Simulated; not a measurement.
# Ionising platinum step by step, Pt⁴⁰⁺ to Pt⁵⁹⁺

Wanted: the ionisation ladder of platinum and its errors against NIST. Each value is a difference of total energies (Δ-SCF).

The numbers are computed with a radial shooting solver on a logarithmic mesh, Libxc functionals (scalar-relativistic Kohn-Sham, PBE, spin-polarised, spherical densities, finite nucleus; open shells are filled with parallel spins first), except any that are marked as measured or tabulated.

## 1. The system

```
element             : platinum (Z = 78)
charges             : 40 to 59
first configuration : [Kr] 4d2
last configuration  : [Ar] 3d1
```

Outer shells as boxes (Hund's rule):

Pt⁴⁰⁺
```
[Kr] core
4d [↑ ][↑ ][  ][  ][  ]
```

Pt⁵⁹⁺
```
[Ar] core
3d [↑ ][  ][  ][  ][  ]
```

## 2. Pt⁴⁰⁺, [Kr] 4d2

Input:

```text
Z 78
configuration [Kr] 4d2 5s0 5p0
relativity scalar-relativistic
functional pbe,pbe
spin polarised
nucleus finite rms 5.427 fm
c 137.035999084
```

## 3. Pt⁴¹⁺, [Kr] 4d1

Input:

```text
Z 78
configuration [Kr] 4d1
relativity scalar-relativistic
functional pbe,pbe
spin polarised
nucleus finite rms 5.427 fm
c 137.035999084
```

## 4. Pt⁴²⁺, [Kr]

Settings, as their differences from step 3:

```diff
@@ -1,3 +1,3 @@
 Z 78
-configuration [Kr] 4d1
+configuration [Kr] 5s0 4d0
 relativity scalar-relativistic
```

## 5. Pt⁴³⁺, [Ar] 3d10 4s2 4p5

Settings, as their differences from step 4:

```diff
@@ -1,3 +1,3 @@
 Z 78
-configuration [Kr] 5s0 4d0
+configuration [Ar] 3d10 4s2 4p5 5s0 4d0
 relativity scalar-relativistic
```

## 6. Pt⁴⁴⁺, [Ar] 3d10 4s2 4p4

Input:

```text
Z 78
configuration [Ar] 3d10 4s2 4p4
relativity scalar-relativistic
functional pbe,pbe
spin polarised
nucleus finite rms 5.427 fm
c 137.035999084
```

## 7. Pt⁴⁵⁺, [Ar] 3d10 4s2 4p3

Input:

```text
Z 78
configuration [Ar] 3d10 4s2 4p3 5s0 4d0
relativity scalar-relativistic
functional pbe,pbe
spin polarised
nucleus finite rms 5.427 fm
c 137.035999084
```

## 8. Pt⁴⁶⁺, [Ar] 3d10 4s2 4p2

Input:

```text
Z 78
configuration [Ar] 3d10 4s2 4p2
relativity scalar-relativistic
functional pbe,pbe
spin polarised
nucleus finite rms 5.427 fm
c 137.035999084
```

## 9. Pt⁴⁷⁺, [Ar] 3d10 4s2 4p1

Input:

```text
Z 78
configuration [Ar] 3d10 4s2 4p1
relativity scalar-relativistic
functional pbe,pbe
spin polarised
nucleus finite rms 5.427 fm
c 137.035999084
```

## 10. Pt⁴⁸⁺, [Ar] 3d10 4s2

Input:

```text
Z 78
configuration [Ar] 3d10 4s2
relativity scalar-relativistic
functional pbe,pbe
spin polarised
nucleus finite rms 5.427 fm
c 137.035999084
```

## 11. Pt⁴⁹⁺, [Ar] 3d10 4s1

Settings, as their differences from step 10:

```diff
@@ -1,3 +1,3 @@
 Z 78
-configuration [Ar] 3d10 4s2
+configuration [Ar] 3d10 4s1
 relativity scalar-relativistic
```

## 12. Pt⁵⁰⁺, [Ar] 3d10

Settings, as their differences from step 11:

```diff
@@ -1,3 +1,3 @@
 Z 78
-configuration [Ar] 3d10 4s1
+configuration [Ar] 3d10
 relativity scalar-relativistic
```

## 13. Pt⁵¹⁺, [Ar] 3d9

Settings, as their differences from step 12:

```diff
@@ -1,3 +1,3 @@
 Z 78
-configuration [Ar] 3d10
+configuration [Ar] 3d9
 relativity scalar-relativistic
```

## 14. Pt⁵²⁺, [Ar] 3d8

Settings, as their differences from step 13:

```diff
@@ -1,3 +1,3 @@
 Z 78
-configuration [Ar] 3d9
+configuration [Ar] 3d8 4s0 4p0
 relativity scalar-relativistic
```

## 15. Pt⁵³⁺, [Ar] 3d7

Input:

```text
Z 78
configuration [Ar] 3d7
relativity scalar-relativistic
functional pbe,pbe
spin polarised
nucleus finite rms 5.427 fm
c 137.035999084
```

## 16. Pt⁵⁴⁺, [Ar] 3d6

Settings, as their differences from step 15:

```diff
@@ -1,3 +1,3 @@
 Z 78
-configuration [Ar] 3d7
+configuration [Ar] 3d6
 relativity scalar-relativistic
```

## 17. Pt⁵⁵⁺, [Ar] 3d5

Settings, as their differences from step 16:

```diff
@@ -1,3 +1,3 @@
 Z 78
-configuration [Ar] 3d6
+configuration [Ar] 3d5 4s0 4p0
 relativity scalar-relativistic
```

## 18. Pt⁵⁶⁺, [Ar] 3d4

Input:

```text
Z 78
configuration [Ar] 3d4
relativity scalar-relativistic
functional pbe,pbe
spin polarised
nucleus finite rms 5.427 fm
c 137.035999084
```

## 19. Pt⁵⁷⁺, [Ar] 3d3

Settings, as their differences from step 18:

```diff
@@ -1,3 +1,3 @@
 Z 78
-configuration [Ar] 3d4
+configuration [Ar] 3d3
 relativity scalar-relativistic
```

## 20. Pt⁵⁸⁺, [Ar] 3d2

Settings, as their differences from step 19:

```diff
@@ -1,3 +1,3 @@
 Z 78
-configuration [Ar] 3d3
+configuration [Ar] 3d2
 relativity scalar-relativistic
```

## 21. Pt⁵⁹⁺, [Ar] 3d1

Settings, as their differences from step 20:

```diff
@@ -1,3 +1,3 @@
 Z 78
-configuration [Ar] 3d2
+configuration [Ar] 3d1 4s0 4p0
 relativity scalar-relativistic
```

Q: Predict the outcome of this session. Wanted: for each run, species; configuration; Δ-SCF; −ε(HOMO); NIST; error.

**Answer**, as computed:

```csv
species,configuration,Δ-SCF (eV),−ε(HOMO) (eV),NIST (eV),error (%)
Pt⁴⁰⁺,[Kr] 4d2,1871.9,1843.9,1883 (theory),-0.6
Pt⁴¹⁺,[Kr] 4d1,1930.0,1901.9,1941 (theory),-0.6
Pt⁴²⁺,[Kr],2209.8,2182.4,2171 (theory),+1.8
Pt⁴³⁺,[Ar] 3d10 4s2 4p5,2267.0,2239.8,2228 (theory),+1.8
Pt⁴⁴⁺,[Ar] 3d10 4s2 4p4,2323.7,2296.8,2291 (theory),+1.4
Pt⁴⁵⁺,[Ar] 3d10 4s2 4p3,2397.3,2369.2,2350 (theory),+2.0
Pt⁴⁶⁺,[Ar] 3d10 4s2 4p2,2455.9,2428.0,2536 (theory),-3.2
Pt⁴⁷⁺,[Ar] 3d10 4s2 4p1,2513.9,2486.4,2603 (theory),-3.4
Pt⁴⁸⁺,[Ar] 3d10 4s2,2776.5,2748.0,2762 (theory),+0.5
Pt⁴⁹⁺,[Ar] 3d10 4s1,2842.9,2814.1,2828 (semi-emp.),+0.5
Pt⁵⁰⁺,[Ar] 3d10,4744.9,4679.8,4715 (exp.),+0.6
Pt⁵¹⁺,[Ar] 3d9,4880.7,4815.2,4839 (theory),+0.9
Pt⁵²⁺,[Ar] 3d8,5017.5,4951.5,4980 (theory),+0.8
Pt⁵³⁺,[Ar] 3d7,5155.1,5088.8,5128 (theory),+0.5
Pt⁵⁴⁺,[Ar] 3d6,5293.3,5226.8,5270 (theory),+0.4
Pt⁵⁵⁺,[Ar] 3d5,5472.4,5403.4,5410 (theory),+1.2
Pt⁵⁶⁺,[Ar] 3d4,5616.3,5546.8,5654 (theory),-0.7
Pt⁵⁷⁺,[Ar] 3d3,5761.1,5691.2,5800 (theory),-0.7
Pt⁵⁸⁺,[Ar] 3d2,5906.7,5836.4,5959 (theory),-0.9
```

Reference values: NIST Atomic Spectra Database (exp. measured, semi-emp. semi-empirical, theory a theoretical value adopted there). Per unit of the charge left behind, the cost jumps most at Pt⁵⁰⁺ ([Ar] 3d10): from 2842.9 to 4744.9 eV. There the highest level belongs to another shell. The Δ-SCF values miss the measured or semi-empirical entries by +0.6 % in the signed mean; the largest miss is +0.6 % (Pt⁵⁰⁺). Minus the highest eigenvalue gives 99 to 99 % of the Δ-SCF value along the ladder. Open shells are spherical and high-spin; term and fine-structure splittings are not resolved. Spin-orbit splitting is averaged out at the scalar-relativistic level.

**Sources of the measured values.**

NIST Atomic Spectra Database reports: ionisation energy of Pt⁵⁰⁺ 4715 ± 4 eV.

Run times: 20 timed runs behind this needed 0.13 to 0.2 s of wall time each (median 0.15 s), on one thread (processor not recorded).
